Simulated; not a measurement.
# Al2Te5: one candidate structure, part 2 of 2

Aim: relax Al2Te5 from this start, structure listed in a database for this formula (C2/m, No. 12), and see where it ends.

DFT r2SCAN, scalar-relativistic, plane waves, PAW.

### 3 Relaxing cell and atoms

Contents of input.yaml:

```yaml
crystal:
  lattice:
    - [7.0441548932, -2.0945444797, 0.0]
    - [7.0441548932, 2.0945444797, 0.0]
    - [-6.227909045, 0.0, 8.1425888418]
  atoms:
    - { symbol: Al, position: [0.37049554, 0.37049554, 0.59810599] }
    - { symbol: Al, position: [0.62950446, 0.62950446, 0.40189401] }
    - { symbol: Te, position: [0.58145532, 0.58145532, 0.87374735] }
    - { symbol: Te, position: [0.41854468, 0.41854468, 0.12625265] }
    - { symbol: Te, position: [0.0, 0.0, 0.0] }
    - { symbol: Te, position: [0.18147808, 0.18147808, 0.59993166] }
    - { symbol: Te, position: [0.81852192, 0.81852192, 0.40006834] }
basis:
  ecutwfc: 500
kpoints:
  mp_grid: { grid: [8, 8, 4] }
hamiltonian:
  xc: r2scan
scf:
  occupations: { method: gaussian, width: 0.02 }
output:
  forces: true
  stress: true
  eigenvalues: true
relax:
  adjacent_minimum: "off"
  f_tol: 0.01
  max_steps: 80
  cell: { stress_tol: 0.05 }
```

Started as:

```bash
dft run input.yaml --threads 4 --pin off --max-ram 10240MiB --backend cpu --events-out ev --progress --plain --runs-dir out
```

Output:

```text
Warning: RAYON_NUM_THREADS=4 ignored (pool sized by the plan → 4); use --threads N
basis.fft_grid_basis auto: the FFT boxes are laid along the combinations [[1, -1, 0], [0, 1, 0], [1, 0, 1]] of the cell's own vectors, 4.189, 7.349 and 8.447 Å long. The dense box has 32×54×64 points. Along the cell's own vectors, as sized, it would have 54×54×75, 1.98 times as many. Of the 4 symmetry operations that the crystal satisfies within crystal.symmetry.tolerance (time reversal apart; of a slab, those that keep its plane) the dense box along the cell's own vectors carries 4, and the one as laid loses 2 of those. basis.fft_grid_basis: typed keeps the cell's own vectors: state it where this run's energies or levels are differenced outside the engine with another run's, or held beside a run that keeps those vectors.
Engine: dft, x86_64-unknown-linux-gnu
Pseudopotentials: kind: paw
Pseudopotential: Al, paw, valence charge 3, recommended cutoff 500 eV (meta_gga), Al.paw
Pseudopotential: Te, paw, valence charge 16, recommended cutoff 500 eV (meta_gga), Te.paw
Functional definition: r2SCAN
  parameter k0 = 0.174
  parameter k1 = 0.065
  parameter a1 = 4.9479
  exchange = r2scan_x(k0 = k0, k1 = k1, a1 = a1)
  correlation = r2scan_c
Crystal: 7 atoms, lattice volume = 240.276 Å³
Basis set: ecut = 500 eV, 6099 PW (Γ), FFT grids on a1−a2, a2, a1+a3, exchange–correlation on 128×216×256 points (64 copies of the dense FFT grid, shifted against one another)
Bands: 52, of which v1, the nominal top of the filled ones, is band 43 counted from 1 (42 counted from 0)
Symmetry: 4 space group operations
Space group: C2/m (ITA 12), of the structure as read, at distance tolerance 6.2e-5 Å
k-points: 78 of 256
Non-local potential: Al, projectors of the file, l = 0: 2, l = 1: 2, l = 2: 1
Non-local potential: Te, projectors of the file, l = 0: 2, l = 1: 2, l = 2: 2, l = 3: 2
PAW form: soft (Blöchl's): semilocal exchange-correlation on the pseudo side does not see the compensation charge
PAW frozen core: Al, regenerated for the run's functional (the file was generated under x = pbe(κ = 0.804, μ = 0.2195149727645171), c = pbe(β = 0.06672455060314922))
PAW frozen core: Te, regenerated for the run's functional (the file was generated under x = pbe(κ = 0.804, μ = 0.2195149727645171), c = pbe(β = 0.06672455060314922))
PAW one-centre angular grid: Al, 302 points (default); XC on 160 Gauss nodes
PAW one-centre angular grid: Te, 590 points (default); XC on 160 Gauss nodes
Initial density: superposition of atomic densities (neutral atoms: chi_scale 0, normalization atom), corrected by the library's trained network
Initial wavefunctions: pseudopotential atomic-orbital guess
Functional: x = r2scan, c = r2scan; τ floored in thin density (d = 2e-4 eV/Å³)
SCF iter   1: F=—  HF=-36057.717679 eV  |F-HF|=—  |Δ(HF+E_count)|=         —  Δρ=3.03e-3  dr2=5.83e-2  dr2_τ=1.40e-2  ethr=1.77e-3  ⟨swp⟩=8.1  Hψ=16920  notcnv=0  defer=5
preconditioner: auto → Resta (q_TF=auto, 2.299 Å⁻¹)  ε∞=3.8  [insulator: Δε(μ)=1.294 eV  Ē_g=8.634 eV  σ=0.020 eV  W_gap=1.00  n_scr=50 (ndim 8)  ℏωp=14.4 eV  f_vac=0.047  D(μ)=0.00/eV (n_scr^D=0)  ε∞_Penn≈3.8]
SCF iter   2: F=—  HF=-36057.765293 eV  |F-HF|=—  |Δ(HF+E_count)|=   4.76e-2  Δρ=1.82e-3  dr2=1.32e-2  dr2_τ=1.10e-4  ethr=6.78e-5  ⟨swp⟩=3.0  Hψ=6664  notcnv=0  defer=303
SCF iter   3: F=—  HF=-36057.764568 eV  |F-HF|=—  |Δ(HF+E_count)|=   7.24e-4  Δρ=5.06e-4  dr2=4.78e-4  dr2_τ=3.41e-5  ethr=1.53e-5  ⟨swp⟩=4.0  Hψ=7766  notcnv=0  defer=303
SCF iter   4: F=—  HF=-36057.764543 eV  |F-HF|=—  |Δ(HF+E_count)|=   2.55e-5  Δρ=1.52e-4  dr2=5.79e-5  dr2_τ=1.16e-6  ethr=5.56e-7  ⟨swp⟩=2.0  Hψ=6717  notcnv=0  defer=303
SCF iter   5: F=—  HF=-36057.764617 eV  |F-HF|=—  |Δ(HF+E_count)|=   7.42e-5  Δρ=3.56e-5  dr2=4.74e-6  dr2_τ=6.49e-8  ethr=6.73e-8  ⟨swp⟩=2.0  Hψ=4957  notcnv=0  defer=303
SCF iter   6: F=—  HF=-36057.764620 eV  |F-HF|=—  |Δ(HF+E_count)|=   3.02e-6  Δρ=1.03e-5  dr2=4.15e-7  dr2_τ=3.41e-9  ethr=5.51e-9  ⟨swp⟩=2.0  Hψ=5157  notcnv=0  defer=303
SCF iter   7: F=-36057.764620 eV  HF=-36057.764621 eV  |F-HF|=6.06e-8  |Δ(HF+E_count)|=   3.28e-7  Δρ=3.66e-6  dr2=9.10e-8  dr2_τ=4.52e-10  ethr=1.16e-10  ⟨swp⟩=12.2  Hψ=20616  notcnv=0
SCF 1 converged in 7 iterations: F = -36057.764620 eV  dr2 = 9.10e-8
relax step   1: F+E_penalty+E_count = -36057.76462048 eV  Δ(F+E_penalty+E_count) = +0.000e0 eV  max|allowed force component| = 1.160e-2 eV/Å  Δτ_max = 0.0000 Å  P = -0.016 GPa  Ω = 240.276 Å³  (7 SCF iters, dr2 threshold 1.00e-7 eV, accepted)
Crystal: 7 atoms, lattice volume = 240.731 Å³
Basis set: ecut = 500 eV, 6135 PW (Γ), FFT grids on a1−a2, a2, a1+a3, exchange–correlation on 128×216×256 points (64 copies of the dense FFT grid, shifted against one another)
Initial density: handed on by an earlier stage of this run
Initial wavefunctions: those handed on with the density
iter 1 solved again at ethr=2.22e-7 eV; its pass at ethr=3.10e-3 eV (dr2=1.91e-4 eV) is discarded
SCF iter   1: F=—  HF=-36057.762238 eV  |F-HF|=—  |Δ(HF+E_count)|=         —  Δρ=3.27e-4  dr2=2.09e-4  dr2_τ=3.50e-3  ethr=2.22e-7  ⟨swp⟩=3.0  Hψ=20851  notcnv=0
preconditioner: auto → Resta (q_TF=auto, 2.298 Å⁻¹)  ε∞=3.8  [insulator: Δε(μ)=1.281 eV  Ē_g=8.629 eV  σ=0.020 eV  W_gap=1.00  n_scr=50 (ndim 8)  ℏωp=14.4 eV  f_vac=0.052  D(μ)=0.00/eV (n_scr^D=0)  ε∞_Penn≈3.8]
SCF iter   2: F=—  HF=-36057.764914 eV  |F-HF|=—  |Δ(HF+E_count)|=   2.68e-3  Δρ=2.07e-4  dr2=8.55e-5  dr2_τ=1.16e-6  ethr=2.22e-7  ⟨swp⟩=2.0  Hψ=7723  notcnv=0
SCF iter   3: F=—  HF=-36057.764934 eV  |F-HF|=—  |Δ(HF+E_count)|=   2.01e-5  Δρ=4.51e-5  dr2=7.24e-6  dr2_τ=5.09e-7  ethr=9.95e-8  ⟨swp⟩=2.0  Hψ=5416  notcnv=0
SCF iter   4: F=—  HF=-36057.764994 eV  |F-HF|=—  |Δ(HF+E_count)|=   6.00e-5  Δρ=2.09e-5  dr2=1.26e-6  dr2_τ=2.23e-8  ethr=8.42e-9  ⟨swp⟩=2.0  Hψ=5432  notcnv=0
SCF iter   5: F=—  HF=-36057.764994 eV  |F-HF|=—  |Δ(HF+E_count)|=   6.63e-7  Δρ=5.37e-6  dr2=1.01e-7  dr2_τ=1.67e-9  ethr=1.47e-9  ⟨swp⟩=2.0  Hψ=5427  notcnv=0
SCF iter   6: F=-36057.764995 eV  HF=-36057.764995 eV  |F-HF|=4.87e-10  |Δ(HF+E_count)|=   4.13e-8  Δρ=1.25e-6  dr2=6.59e-9  dr2_τ=7.97e-11  ethr=3.22e-11  ⟨swp⟩=6.6  Hψ=16079  notcnv=0
SCF 2 converged in 6 iterations: F = -36057.764995 eV  dr2 = 6.59e-9
relax step   2: F+E_penalty+E_count = -36057.76499452 eV  Δ(F+E_penalty+E_count) = -3.740e-4 eV  max|allowed force component| = 2.523e-2 eV/Å  Δτ_max = 0.0112 Å  P = +0.063 GPa  Ω = 240.731 Å³  energy of the carried Pulay correction = -3.527e-5 eV  (6 SCF iters, dr2 threshold 2.77e-8 eV, accepted)
Crystal: 7 atoms, lattice volume = 241.316 Å³
Basis set: ecut = 500 eV, 6147 PW (Γ), FFT grids on a1−a2, a2, a1+a3, exchange–correlation on 128×216×256 points (64 copies of the dense FFT grid, shifted against one another)
iter 1 solved again at ethr=1.72e-7 eV; its pass at ethr=3.10e-3 eV (dr2=1.48e-4 eV) is discarded
SCF iter   1: F=—  HF=-36057.764638 eV  |F-HF|=—  |Δ(HF+E_count)|=         —  Δρ=2.49e-4  dr2=1.47e-4  dr2_τ=8.99e-4  ethr=1.72e-7  ⟨swp⟩=3.0  Hψ=20190  notcnv=0
preconditioner: auto → Resta (q_TF=auto, 2.297 Å⁻¹)  ε∞=3.8  [insulator: Δε(μ)=1.281 eV  Ē_g=8.626 eV  σ=0.020 eV  W_gap=1.00  n_scr=50 (ndim 8)  ℏωp=14.3 eV  f_vac=0.054  D(μ)=0.00/eV (n_scr^D=0)  ε∞_Penn≈3.8]
SCF iter   2: F=—  HF=-36057.765284 eV  |F-HF|=—  |Δ(HF+E_count)|=   6.46e-4  Δρ=1.69e-4  dr2=6.07e-5  dr2_τ=4.77e-7  ethr=1.71e-7  ⟨swp⟩=2.0  Hψ=5879  notcnv=0
SCF iter   3: F=—  HF=-36057.765347 eV  |F-HF|=—  |Δ(HF+E_count)|=   6.28e-5  Δρ=3.09e-5  dr2=6.06e-6  dr2_τ=1.48e-7  ethr=7.06e-8  ⟨swp⟩=2.0  Hψ=5247  notcnv=0
SCF iter   4: F=—  HF=-36057.765348 eV  |F-HF|=—  |Δ(HF+E_count)|=   6.70e-7  Δρ=1.37e-5  dr2=4.73e-7  dr2_τ=8.50e-9  ethr=7.05e-9  ⟨swp⟩=2.0  Hψ=5321  notcnv=0
SCF iter   5: F=—  HF=-36057.765348 eV  |F-HF|=—  |Δ(HF+E_count)|=   2.61e-7  Δρ=5.48e-6  dr2=8.22e-8  dr2_τ=1.30e-9  ethr=5.50e-10  ⟨swp⟩=2.0  Hψ=5407  notcnv=0
SCF iter   6: F=-36057.765348 eV  HF=-36057.765348 eV  |F-HF|=2.98e-10  |Δ(HF+E_count)|=   3.60e-8  Δρ=1.01e-6  dr2=3.77e-9  dr2_τ=1.08e-10  ethr=7.64e-11  ⟨swp⟩=6.5  Hψ=16037  notcnv=0
SCF 3 converged in 6 iterations: F = -36057.765348 eV  dr2 = 3.77e-9
relax step   3: F+E_penalty+E_count = -36057.76534797 eV  Δ(F+E_penalty+E_count) = -3.534e-4 eV  max|allowed force component| = 8.398e-3 eV/Å  Δτ_max = 0.0069 Å  P = +0.024 GPa  Ω = 241.316 Å³  energy of the carried Pulay correction = -8.063e-5 eV  (6 SCF iters, dr2 threshold 6.57e-8 eV, accepted)
Crystal: 7 atoms, lattice volume = 241.637 Å³
Basis set: ecut = 500 eV, 6159 PW (Γ), FFT grids on a1−a2, a2, a1+a3, exchange–correlation on 128×216×256 points (64 copies of the dense FFT grid, shifted against one another)
iter 1 solved again at ethr=1.48e-8 eV; its pass at ethr=3.10e-3 eV (dr2=1.27e-5 eV) is discarded
SCF iter   1: F=—  HF=-36057.765168 eV  |F-HF|=—  |Δ(HF+E_count)|=         —  Δρ=7.70e-5  dr2=1.15e-5  dr2_τ=1.64e-4  ethr=1.48e-8  ⟨swp⟩=3.5  Hψ=20209  notcnv=0
preconditioner: auto → Resta (q_TF=auto, 2.297 Å⁻¹)  ε∞=3.8  [insulator: Δε(μ)=1.276 eV  Ē_g=8.624 eV  σ=0.020 eV  W_gap=1.00  n_scr=50 (ndim 8)  ℏωp=14.3 eV  f_vac=0.055  D(μ)=0.00/eV (n_scr^D=0)  ε∞_Penn≈3.8]
SCF iter   2: F=—  HF=-36057.765322 eV  |F-HF|=—  |Δ(HF+E_count)|=   1.53e-4  Δρ=5.16e-5  dr2=5.00e-6  dr2_τ=6.51e-8  ethr=1.34e-8  ⟨swp⟩=2.0  Hψ=7020  notcnv=0
SCF iter   3: F=—  HF=-36057.765384 eV  |F-HF|=—  |Δ(HF+E_count)|=   6.22e-5  Δρ=1.40e-5  dr2=5.77e-7  dr2_τ=1.28e-8  ethr=5.82e-9  ⟨swp⟩=2.0  Hψ=5246  notcnv=0
SCF iter   4: F=—  HF=-36057.765384 eV  |F-HF|=—  |Δ(HF+E_count)|=   2.44e-7  Δρ=3.94e-6  dr2=5.11e-8  dr2_τ=1.41e-9  ethr=6.71e-10  ⟨swp⟩=2.0  Hψ=5456  notcnv=0
SCF iter   5: F=—  HF=-36057.765384 eV  |F-HF|=—  |Δ(HF+E_count)|=   3.51e-8  Δρ=1.79e-6  dr2=1.44e-8  dr2_τ=9.07e-11  ethr=5.94e-11  ⟨swp⟩=3.0  Hψ=7410  notcnv=0
SCF iter   6: F=-36057.765384 eV  HF=-36057.765384 eV  |F-HF|=1.67e-10  |Δ(HF+E_count)|=   5.36e-9  Δρ=3.36e-7  dr2=3.31e-10  dr2_τ=7.84e-12  ethr=8.06e-12  ⟨swp⟩=5.2  Hψ=13511  notcnv=0
SCF 4 converged in 6 iterations: F = -36057.765384 eV  dr2 = 3.31e-10
relax step   4: F+E_penalty+E_count = -36057.76538430 eV  Δ(F+E_penalty+E_count) = -3.634e-5 eV  max|allowed force component| = 1.939e-3 eV/Å  Δτ_max = 0.0022 Å  P = -0.000 GPa  Ω = 241.637 Å³  energy of the carried Pulay correction = -1.054e-4 eV  (6 SCF iters, dr2 threshold 6.93e-9 eV, accepted)
Initial wavefunctions: pseudopotential atomic-orbital guess (no wavefunctions were taken with the density)
iter 1 solved again at ethr=7.48e-7 eV; its pass at ethr=3.10e-3 eV (dr2=6.43e-4 eV) is discarded
SCF iter   1: F=—  HF=-36057.765438 eV  |F-HF|=—  |Δ(HF+E_count)|=         —  Δρ=8.04e-6  dr2=1.13e-8  dr2_τ=5.42e-8  ethr=7.48e-7  ⟨swp⟩=3.3  Hψ=27250  notcnv=0
eigensolver tolerance schedule: the retry pair's looser diagonalisation over-reported the residual by 56970.49 of it (diagonalisation noise at an unbounded share of the residual, at the tolerance the schedule requests for it); recorded, not acted on — ethr = c·dr2/N_el stays at c = 1.0e-1
preconditioner: auto → Resta (q_TF=auto, 2.297 Å⁻¹)  ε∞=3.8  [insulator: Δε(μ)=1.275 eV  Ē_g=8.625 eV  σ=0.020 eV  W_gap=1.00  n_scr=50 (ndim 8)  ℏωp=14.3 eV  f_vac=0.055  D(μ)=0.00/eV (n_scr^D=0)  ε∞_Penn≈3.8]
SCF iter   2: F=—  HF=-36057.765497 eV  |F-HF|=—  |Δ(HF+E_count)|=   5.92e-5  Δρ=4.08e-6  dr2=2.49e-9  dr2_τ=7.05e-9  ethr=1.31e-11  ⟨swp⟩=4.5  Hψ=11156  notcnv=0
SCF iter   3: F=—  HF=-36057.765498 eV  |F-HF|=—  |Δ(HF+E_count)|=   2.19e-7  Δρ=1.25e-6  dr2=2.87e-10  dr2_τ=6.58e-10  ethr=2.90e-12  ⟨swp⟩=2.0  Hψ=5460  notcnv=0
SCF iter   4: F=-36057.765498 eV  HF=-36057.765498 eV  |F-HF|=1.46e-11  |Δ(HF+E_count)|=   2.15e-8  Δρ=8.47e-8  dr2=9.70e-12  dr2_τ=1.58e-12  ethr=1.00e-12  ⟨swp⟩=6.6  Hψ=17166  notcnv=0
SCF 5 converged in 4 iterations: F = -36057.765498 eV  dr2 = 9.70e-12
relax step   5: F+E_penalty+E_count = -36057.76549758 eV  Δ(F+E_penalty+E_count) = -1.133e-4 eV  max|allowed force component| = 1.943e-3 eV/Å  Δτ_max = 0.0000 Å  P = +0.000 GPa  Ω = 241.637 Å³  stress off target by 1.21e-2 GPa  SCF on the basis re-selected at this cell (its energy is not comparable with the rows above)  (4 SCF iters)
basis re-selected at this cell: Δ(F+E_penalty+E_count) = -1.133e-4 eV, ΔP = +0.000 GPa vs the last step (what re-selecting the basis moved, of the pressure what is left beyond the Pulay correction that the steps carried, after the strain that the cell walked since its last selection, with what the two solves' SCF thresholds leave and, on support functions, any second-order correction that the steps lacked; it is no measure of the basis error at this ecutwfc). This SCF's stress stands 1.21e-2 GPa from its target on what of the cell is left free (relax.cell.stress_tol is 5.00e-2 GPa) and its largest allowed force component is 1.94e-3 eV/Å (relax.f_tol is 1.00e-2 eV/Å): within both
SCF converged after 4 iterations
Free energy (F): -36057.765498 eV
Harris-Foulkes:  -36057.765498 eV  (|F-HF|=1.46e-11)
Internal energy: -36057.765498 eV  (E = F + TS)
E sigma→0 (E₀):  -36057.765498 eV
Fermi energy:    6.563756 eV
--- Per-component energies (eV) ---
  E_band       = -1538.864324
  E_kinetic    = 944.083748
  E_local      = -7857.965198  (includes V_loc(G=0)·N_el)
  E_nonlocal   = -1532.217395
  E_hartree    = 4726.341648
  E_xc         = -647.178071
  E_vxc        = -617.644945  (∫ρ·V_xc dr)
  E_paw        = -24378.585674  (= ΣΔE_a)
  E_vpaw       = -1964.545990  (= ΣTr[D̂ρ^β])
  E_aug_tail   = -0.000192  (compensation charges beyond the density's cutoff)
  E_vtau       = 36.742465  (kinetic-family band-sum trace: ∫τ·v_τ [+ j·A + Jᵃ·Aᵃ] dr)
  E_ewald      = -7313.548425
  E_core_change = 1.304061  (= ΣΔE_core)
  E_smearing   = -0.000000  (= −TS)
  E_closure    = -0.000000  (closes the sum)
  Σ components = -36057.765498   (vs F -36057.765498, Δ=0.00e0)
--- Forces (eV/Å), atoms counted from 1 ---
  atom   1  Al    -0.00093831     0.00000000     0.00163226
  atom   2  Al     0.00093831    -0.00000000    -0.00163226
  atom   3  Te     0.00194257     0.00000000     0.00008743
  atom   4  Te    -0.00194257    -0.00000000    -0.00008743
  atom   5  Te     0.00000000     0.00000000    -0.00000000
  atom   6  Te     0.00107977    -0.00000000    -0.00000544
  atom   7  Te    -0.00107977     0.00000000     0.00000544
  max |Σ_I F_I| component: 2.30e-19 eV/Å
--- Stress (GPa, compression-positive) ---
        0.007998       0.000000       0.006139
        0.000000       0.003385       0.000000
        0.006144       0.000000      -0.010196
  P = ⅓ Tr σ = 0.0004 GPa (0.004 kbar)
--- Band table (eV; the first three rows and the last of 78) ---
  k-point 0: bands = ["-31.8903", "-31.8898", "-31.5975", "-31.5881", "-31.4957", "-31.4220", "-31.4219", "-31.4071", "-31.4062", "-31.3993", "-31.3984", "-31.3717", "-31.3707", "-31.3651", "-31.3649", "-31.1959", "-31.1943", "-31.1897", "-31.1869", "-31.1867", "-31.1856", "-31.1665", "-31.1658", "-31.1654", "-31.1643", "-7.0270", "-6.2478", "-5.4212", "-5.2145", "-3.2609", "0.5993", "0.7494", "2.1408", "2.8479", "3.3119", "3.3486", "3.8192", "4.2200", "4.4527", "4.5227", "5.2521", "5.2577", "5.3391", "7.7117", "7.9892", "8.1050", "8.5202", "9.4768", "9.5112", "10.6472", "11.0746", "11.0913"]
  k-point 1: bands = ["-31.8903", "-31.8898", "-31.5975", "-31.5881", "-31.4957", "-31.4220", "-31.4219", "-31.4071", "-31.4062", "-31.3993", "-31.3984", "-31.3717", "-31.3707", "-31.3651", "-31.3649", "-31.1959", "-31.1943", "-31.1897", "-31.1869", "-31.1867", "-31.1856", "-31.1665", "-31.1658", "-31.1654", "-31.1642", "-6.9633", "-6.3749", "-5.3880", "-5.1851", "-3.2740", "0.7418", "0.8231", "2.1449", "3.1035", "3.1458", "3.1718", "3.5482", "3.9889", "4.4032", "4.4201", "5.2950", "5.3138", "5.6732", "7.6650", "7.7997", "8.0512", "8.8452", "9.4249", "9.8497", "10.4429", "11.1350", "11.1625"]
  k-point 2: bands = ["-31.8903", "-31.8898", "-31.5975", "-31.5881", "-31.4957", "-31.4220", "-31.4219", "-31.4071", "-31.4062", "-31.3993", "-31.3984", "-31.3717", "-31.3707", "-31.3651", "-31.3649", "-31.1959", "-31.1943", "-31.1897", "-31.1869", "-31.1867", "-31.1856", "-31.1665", "-31.1658", "-31.1654", "-31.1643", "-6.8658", "-6.5273", "-5.3601", "-5.1595", "-3.2861", "0.8316", "0.9950", "2.1871", "2.7595", "3.0766", "3.4451", "3.5322", "3.6548", "4.1811", "4.3544", "5.3661", "5.4271", "5.9261", "7.5921", "7.6537", "7.9982", "9.0673", "9.3205", "10.2755", "10.3700", "11.1491", "11.2329"]
  k-point 77: bands = ["-31.8903", "-31.8898", "-31.5975", "-31.5881", "-31.4957", "-31.4225", "-31.4214", "-31.4073", "-31.4060", "-31.3993", "-31.3984", "-31.3718", "-31.3706", "-31.3652", "-31.3648", "-31.1958", "-31.1944", "-31.1897", "-31.1871", "-31.1864", "-31.1857", "-31.1670", "-31.1659", "-31.1653", "-31.1637", "-6.9289", "-6.2142", "-5.6890", "-5.1976", "-3.1929", "0.3493", "1.0672", "2.8348", "2.8920", "3.2519", "3.2605", "3.7961", "3.9443", "4.3911", "4.5944", "5.1175", "5.4541", "5.4934", "7.2014", "7.6907", "7.8516", "8.5311", "8.7756", "10.1328", "10.4487", "10.6207", "10.9671"]
--- Relaxed structure (4 steps of the walk, 4 accepted, 1 SCFs on fresh bases) ---
  F+E_penalty+E_count = -36057.76549758 eV   max|allowed force component| = 1.943e-3 eV/Å   (the final SCF, on the basis selected at the relaxed cell)
  cell:  # Å, volume = 241.6370 Å³
    - [7.101757974215571, -2.0905619860791718, 0.0033712621796763054]
    - [7.101757974215571, 2.0905619860791718, 0.0033712621796763054]
    - [-6.274940371325538, 0.0, 8.134774544590702]
  atoms:
    - { symbol: Al, position: [0.36986810970016853, 0.36986810970016853, 0.598098917500055] }
    - { symbol: Al, position: [0.6301318902998314, 0.6301318902998314, 0.4019010824999448] }
    - { symbol: Te, position: [0.5803115863103038, 0.5803115863103038, 0.8734562869427936] }
    - { symbol: Te, position: [0.41968841368969617, 0.41968841368969617, 0.12654371305720655] }
    - { symbol: Te, position: [-2.6385454662327868e-20, -2.6385454662327868e-20, 2.938735877055719e-39] }
    - { symbol: Te, position: [0.18264236009430776, 0.18264236009430776, 0.600487483282863] }
    - { symbol: Te, position: [0.8173576399056925, 0.8173576399056925, 0.399512516717137] }
```

Wall time 1.8 min (4 threads of Intel Xeon 6975P-C (Granite Rapids), shared host); peak memory 1.6 GiB.

Relaxation path:

```csv
step,E - E(step 1) (eV/cell),largest force component (eV/Å),pressure (GPa),volume (Å³)
1,0.0000,0.0116,-0.02,240.28
2,-0.0004,0.0252,0.06,240.73
3,-0.0007,0.0084,0.02,241.32
4,-0.0008,0.0019,0.00,241.64
5,-0.0009,0.0019,0.00,241.64
```

Step 1 is the start. Step 5 repeats the geometry before it on a plane-wave basis chosen anew for that cell, so its energy need not be comparable with the rows above.

Lengths and angles in the start's conventional setting:

|  | before | after | change |
| --- | --- | --- | --- |
| a (Å) | 14.088 | 14.204 | +0.8 % |
| b (Å) | 4.189 | 4.181 | -0.2 % |
| c (Å) | 10.251 | 10.274 | +0.2 % |
| β (°) | 127.41 | 127.62 | +0.2 % |
| volume (Å³/atom) | 34.33 | 34.52 | +0.6 % |
| shortest distance (Å) | 2.572 | 2.572 | 0.0 % |
| space group (0.01 Å) | C2/m | C2/m | same |

Forces and stress were held to the start's 4 operations: a distortion of lower symmetry was not tested.

### 4 Results

The summary covers parts 1 to 2. Changes of volume or cell count from the first structure of part 1.

Formation energies count from the elements, computed with the same settings in runs not shown here.

| quantity | value |
| --- | --- |
| cell (conventional) | a = 14.204 Å, b = 4.181 Å, c = 10.274 Å, α = 90.00°, β = 127.62°, γ = 90.00° |
| space group | C2/m (No. 12) |
| volume | 34.52 Å³/atom |
| gap on the mesh | 1.28 eV |
| formation energy from the elements | -0.404 eV/atom |

What this shows: The space group stayed C2/m, and from the first guess the volume went from 34.33 to 34.52 Å³/atom. With -0.40 eV/atom it lies under the elements, which doesn't yet make it stable against other compounds of them. These runs have no spin-orbit coupling; with Te it would split and shift bands.

The gaps are Kohn-Sham values of a semilocal functional, not quasiparticle or optical gaps. Such gaps usually fall short of the measured ones; spin-orbit coupling, left out here, narrows gaps with Te, so the two errors partly cancel.
